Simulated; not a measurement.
# SiRu: energies, forces and stress near the listed structure, part 2 of 2

How do energy, forces, pressure and gap of SiRu change under further strains and shifts, distortions that keep the symmetry? Each case is one self-consistent run.

DFT PBE, scalar-relativistic, plane waves, PAW. Earlier steps stand in the parts before.

### 6 A distortion that keeps the symmetry

Against the listed cell: strain xx, yy, zz, yz, xz, xy = +0.7, +0.7, +0.7, +0.0, +0.0, +0.0 %.

The input, input.yaml:

```yaml
crystal:
  lattice:
    - [2.9367119059, 0.0, 0.0]
    - [0.0, 2.9367119059, 0.0]
    - [0.0, 0.0, 2.9367119059]
  atoms:
    - { symbol: Si, position: [0.5, 0.5, 0.5] }
    - { symbol: Ru, position: [0.0, 0.0, 0.0] }
basis:
  ecutwfc: 420
kpoints:
  mp_grid: { grid: [14, 14, 14] }
hamiltonian:
  xc: pbe
scf:
  occupations: { method: gaussian, width: 0.1 }
output:
  forces: true
  stress: true
  eigenvalues: true
```

Command:

```console
> dft run input.yaml --threads 1 --pin off --max-ram 1331MiB --backend cpu --events-out ev --progress --plain --runs-dir out
```

Standard output:

```text
Warning: RAYON_NUM_THREADS=1 ignored (pool sized by the plan → 1); use --threads N
Engine: dft, x86_64-unknown-linux-gnu
Pseudopotentials: kind: paw
Pseudopotential: Si, paw, valence charge 4, recommended cutoff 420 eV (normal), Si.paw
Pseudopotential: Ru, paw, valence charge 16, recommended cutoff 420 eV (normal), Ru.paw
Functional definition: PBE
  parameter kappa = 0.804
  parameter beta = 0.06672455060314922
  exchange = pbe_x(kappa = kappa, mu = beta*pi^2/3)
  correlation = pbe_c(beta = beta)
Crystal: 2 atoms, lattice volume = 25.327 Å³
Basis set: ecut = 420 eV, 485 PW (Γ), exchange–correlation on 40×40×40 points (8 copies of the dense FFT grid, shifted against one another)
Bands: 14, of which v1, the nominal top of the filled ones, is band 10 counted from 1 (9 counted from 0)
Symmetry: 48 space group operations
Space group: Pm-3m (ITA 221), of the structure as read, at distance tolerance 2.9e-5 Å
k-points: 120 of 2744
Non-local potential: Si, projectors of the file, l = 0: 2, l = 1: 2, l = 2: 2
Non-local potential: Ru, projectors of the file, l = 0: 3, l = 1: 2, l = 2: 2, l = 3: 1
PAW form: soft (Blöchl's): semilocal exchange-correlation on the pseudo side does not see the compensation charge
PAW one-centre angular grid: Si, 110 points (default); XC on 64 Gauss nodes
PAW one-centre angular grid: Ru, 590 points (default); XC on 64 Gauss nodes
Initial density: superposition of atomic densities (neutral atoms: chi_scale 0, normalization atom), corrected by the library's trained network
Initial wavefunctions: pseudopotential atomic-orbital guess
Functional: x = pbe(κ = 0.804, μ = 0.2195149727645171), c = pbe(β = 0.06672455060314922)
SCF iter   1: F=—  HF=-6515.753640 eV  |F-HF|=—  |Δ(HF+E_count)|=         —  Δρ=5.33e-3  dr2=8.05e-3  ethr=1.77e-3  ⟨swp⟩=5.1  Hψ=9219  notcnv=0
preconditioner: auto → none  [metal: Δε(μ)=0.066 eV  Ē_g=8.832 eV  σ=0.100 eV  W_gap=0.36  n_scr=6 (ndim 8)  ℏωp=25.6 eV  f_vac=0.000  D(μ)=0.35/eV (n_scr^D=0)  sad-step TF]
SCF iter   2: F=—  HF=-6515.752136 eV  |F-HF|=—  |Δ(HF+E_count)|=   1.50e-3  Δρ=3.39e-3  dr2=3.71e-3  ethr=4.03e-5  ⟨swp⟩=1.9  Hψ=2744  notcnv=0
SCF iter   3: F=—  HF=-6515.751382 eV  |F-HF|=—  |Δ(HF+E_count)|=   7.54e-4  Δρ=4.01e-4  dr2=1.46e-5  ethr=1.86e-5  ⟨swp⟩=2.1  Hψ=2232  notcnv=0
SCF iter   4: F=—  HF=-6515.751400 eV  |F-HF|=—  |Δ(HF+E_count)|=   1.79e-5  Δρ=1.15e-4  dr2=2.60e-6  ethr=7.32e-8  ⟨swp⟩=2.0  Hψ=2803  notcnv=0
iter 5 did not close the SCF: its close was put off for the readings that it lacked (scf_convergence_deferred on its scf_iter line)
SCF iter   5: F=-6515.751399 eV  HF=-6515.751399 eV  |F-HF|=1.78e-8  |Δ(HF+E_count)|=   5.25e-7  Δρ=1.39e-5  dr2=2.59e-8  ethr=1.30e-8  ⟨swp⟩=2.6  Hψ=2697  notcnv=0
SCF iter   6: F=-6515.751399 eV  HF=-6515.751399 eV  |F-HF|=1.06e-10  |Δ(HF+E_count)|=   5.05e-9  Δρ=3.09e-6  dr2=5.06e-10  ethr=1.30e-10  ⟨swp⟩=2.0  Hψ=5571  notcnv=0
SCF 1 converged in 6 iterations: F = -6515.751399 eV  dr2 = 5.06e-10
SCF converged after 6 iterations
Free energy (F): -6515.751399 eV
Harris-Foulkes:  -6515.751399 eV  (|F-HF|=1.06e-10)
Internal energy: -6515.749870 eV  (E = F + TS)
E sigma→0 (E₀):  -6515.750635 eV
Entropy (-TS):   -0.001530 eV (-0.765 meV/atom)
Fermi energy:    19.201393 eV
--- Per-component energies (eV) ---
  E_band       = -74.566357
  E_kinetic    = 562.041198
  E_local      = -1669.372389  (includes V_loc(G=0)·N_el)
  E_nonlocal   = 368.179531
  E_hartree    = 589.719513
  E_xc         = -248.619412
  E_vxc        = -289.932170  (∫ρ·V_xc dr)
  E_paw        = -3973.983365  (= ΣΔE_a)
  E_vpaw       = -224.921109  (= ΣTr[D̂ρ^β])
  E_aug_tail   = -0.000213  (compensation charges beyond the density's cutoff)
  E_ewald      = -2143.714733
  E_smearing   = -0.001530  (= −TS)
  E_closure    = 0.000000  (closes the sum)
  Σ components = -6515.751399   (vs F -6515.751399, Δ=0.00e0)
--- Forces (eV/Å), atoms counted from 1 ---
  atom   1  Si    -0.00000000     0.00000000    -0.00000000
  atom   2  Ru    -0.00000000     0.00000000    -0.00000000
  max |Σ_I F_I| component: 6.98e-31 eV/Å
--- Stress (GPa, compression-positive) ---
       -0.219663       0.000000       0.000000
        0.000000      -0.219663       0.000000
        0.000000       0.000000      -0.219663
  P = ⅓ Tr σ = -0.2197 GPa (-2.197 kbar)
--- Band table (eV; the first three rows and the last of 120) ---
  k-point 0: bands = ["-53.7255", "-23.6629", "-23.6629", "-23.6629", "6.1182", "14.1676", "14.1676", "18.2687", "18.2687", "18.2687", "21.7426", "21.7426", "21.7426", "28.4701"]
  k-point 1: bands = ["-53.7245", "-23.6760", "-23.6618", "-23.6618", "6.2159", "14.1746", "14.2077", "18.0592", "18.0592", "18.2840", "21.3758", "22.0233", "22.0233", "28.2289"]
  k-point 2: bands = ["-53.7217", "-23.7126", "-23.6586", "-23.6586", "6.5051", "14.1435", "14.3234", "17.5824", "17.5824", "18.3273", "20.6077", "22.7164", "22.7164", "27.6008"]
  k-point 119: bands = ["-53.6656", "-23.8569", "-23.8569", "-23.8569", "12.2022", "12.2022", "12.2022", "15.8684", "19.9093", "19.9093", "21.9436", "21.9436", "21.9436", "25.4282"]
```

It took 2.4 s on 1 thread of an x86-64 CPU, shared host; peak memory 0.38 GiB.

### 7 Changing settings: ecutwfc 500 eV

input.yaml: that of step 6 with these lines changed.

```diff
@@ -9,3 +9,3 @@
 basis:
-  ecutwfc: 420
+  ecutwfc: "500 eV"
 kpoints:
@@ -18,3 +18,3 @@
   forces: true
+  eigenvalues: true
   stress: true
-  eigenvalues: true
```

Command:

```console
> dft run input.yaml --threads 1 --pin off --max-ram 1331MiB --backend cpu --events-out ev --progress --plain --runs-dir out
```

Standard output:

```text
Warning: RAYON_NUM_THREADS=1 ignored (pool sized by the plan → 1); use --threads N
[... 9 set-up lines as earlier in the session ...]
Crystal: 2 atoms, lattice volume = 25.327 Å³
Basis set: ecut = 500 eV, 619 PW (Γ), exchange–correlation on 48×48×48 points (8 copies of the dense FFT grid, shifted against one another)
Bands: 14, of which v1, the nominal top of the filled ones, is band 10 counted from 1 (9 counted from 0)
[... 2 set-up lines as earlier in the session ...]
k-points: 120 of 2744
[... 8 set-up lines as earlier in the session ...]
SCF iter   1: F=—  HF=-6515.756019 eV  |F-HF|=—  |Δ(HF+E_count)|=         —  Δρ=5.37e-3  dr2=8.20e-3  ethr=1.77e-3  ⟨swp⟩=5.1  Hψ=9510  notcnv=0
preconditioner: auto → none  [metal: Δε(μ)=0.066 eV  Ē_g=8.832 eV  σ=0.100 eV  W_gap=0.36  n_scr=6 (ndim 8)  ℏωp=25.6 eV  f_vac=0.000  D(μ)=0.35/eV (n_scr^D=0)  sad-step TF]
SCF iter   2: F=—  HF=-6515.754544 eV  |F-HF|=—  |Δ(HF+E_count)|=   1.48e-3  Δρ=3.37e-3  dr2=3.70e-3  ethr=4.10e-5  ⟨swp⟩=1.9  Hψ=2770  notcnv=0
SCF iter   3: F=—  HF=-6515.753818 eV  |F-HF|=—  |Δ(HF+E_count)|=   7.26e-4  Δρ=4.10e-4  dr2=2.11e-5  ethr=1.85e-5  ⟨swp⟩=2.1  Hψ=2250  notcnv=0
SCF iter   4: F=—  HF=-6515.753800 eV  |F-HF|=—  |Δ(HF+E_count)|=   1.76e-5  Δρ=1.29e-4  dr2=2.88e-6  ethr=1.06e-7  ⟨swp⟩=2.0  Hψ=2839  notcnv=0
SCF iter   5: F=—  HF=-6515.753800 eV  |F-HF|=—  |Δ(HF+E_count)|=   5.60e-7  Δρ=2.92e-5  dr2=1.41e-7  ethr=1.44e-8  ⟨swp⟩=2.0  Hψ=2749  notcnv=0
SCF iter   6: F=-6515.753800 eV  HF=-6515.753800 eV  |F-HF|=1.35e-9  |Δ(HF+E_count)|=   4.34e-8  Δρ=4.99e-6  dr2=2.06e-9  ethr=5.00e-10  ⟨swp⟩=4.4  Hψ=6320  notcnv=0
SCF 1 converged in 6 iterations: F = -6515.753800 eV  dr2 = 2.06e-9
SCF converged after 6 iterations
Free energy (F): -6515.753800 eV
Harris-Foulkes:  -6515.753800 eV  (|F-HF|=1.35e-9)
Internal energy: -6515.752270 eV  (E = F + TS)
E sigma→0 (E₀):  -6515.753035 eV
Entropy (-TS):   -0.001529 eV (-0.765 meV/atom)
Fermi energy:    19.201006 eV
--- Per-component energies (eV) ---
  E_band       = -74.587100
  E_kinetic    = 562.093022
  E_local      = -1669.348019  (includes V_loc(G=0)·N_el)
  E_nonlocal   = 368.118564
  E_hartree    = 589.701696
  E_xc         = -248.631283
  E_vxc        = -289.947842  (∫ρ·V_xc dr)
  E_paw        = -3973.971623  (= ΣΔE_a)
  E_vpaw       = -224.904867  (= ΣTr[D̂ρ^β])
  E_aug_tail   = 0.000105  (compensation charges beyond the density's cutoff)
  E_ewald      = -2143.714733
  E_smearing   = -0.001529  (= −TS)
  E_closure    = 0.000000  (closes the sum)
  Σ components = -6515.753800   (vs F -6515.753800, Δ=0.00e0)
--- Forces (eV/Å), atoms counted from 1 ---
  atom   1  Si     0.00000000    -0.00000000     0.00000000
  atom   2  Ru    -0.00000000     0.00000000     0.00000000
  max |Σ_I F_I| component: 2.43e-30 eV/Å
--- Stress (GPa, compression-positive) ---
       -0.235100      -0.000000       0.000000
        0.000000      -0.235100       0.000000
        0.000000       0.000000      -0.235100
  P = ⅓ Tr σ = -0.2351 GPa (-2.351 kbar)
--- Band table (eV; the first three rows and the last of 120) ---
  k-point 0: bands = ["-53.7286", "-23.6647", "-23.6647", "-23.6647", "6.1178", "14.1673", "14.1673", "18.2683", "18.2683", "18.2683", "21.7422", "21.7422", "21.7422", "28.4694"]
  k-point 1: bands = ["-53.7276", "-23.6778", "-23.6635", "-23.6635", "6.2155", "14.1744", "14.2075", "18.0587", "18.0587", "18.2836", "21.3754", "22.0228", "22.0228", "28.2281"]
  k-point 2: bands = ["-53.7247", "-23.7144", "-23.6603", "-23.6603", "6.5046", "14.1432", "14.3231", "17.5820", "17.5820", "18.3268", "20.6073", "22.7159", "22.7159", "27.6000"]
  k-point 119: bands = ["-53.6686", "-23.8586", "-23.8586", "-23.8586", "12.2019", "12.2019", "12.2019", "15.8683", "19.9090", "19.9090", "21.9427", "21.9427", "21.9427", "25.4275"]
```

Wall time 2.9 s (1 thread of an x86-64 CPU, shared host); peak memory 0.4 GiB.

| run | ending | energy change | pressure (GPa) | gap (eV) | force (eV/Å) | cycles | time |
| --- | --- | --- | --- | --- | --- | --- | --- |
| step 6 | converged | 0 | -0.2 | 0.00 | 0.00 | 6 | 2.4 s |
| variant | converged | -1.2 meV/atom | -0.2 | 0.00 | 0.00 | 6 | 2.9 s |

Changing the cutoff moves the energy by -1.2 meV/atom. More plane waves (500 against 420 eV) lower the energy, so the reference carries about that much basis error.

### 8 Results

This closing draws on all 2 parts.

| step | case | energy (meV/atom) | pressure (GPa) | largest force (eV/Å) | gap on the mesh (eV) |
| --- | --- | --- | --- | --- | --- |
| 2 | a change within the space group | +0.0 | 32.7 | 0.00 | 0.00 |
| 5 | a change within a subgroup | +174.5* | 7.4 | 2.77 | 0.00 |
| 6 | a distortion that keeps the symmetry | -112.9 | -0.2 | 0.00 | 0.00 |

Energies are counted from step 2, with the smearing taken to zero; a star marks another k mesh, which can shift energies by itself, so starred rows don't rank against the others. A gap of 0.00 means none on the mesh at this level.

**Reading.** Among the distorted cells of the listed formula and level the largest force, 2.77 eV/Å, comes in step 5, shared by 2 atoms. The distorted cells of the listed formula and level show no gap on the mesh.
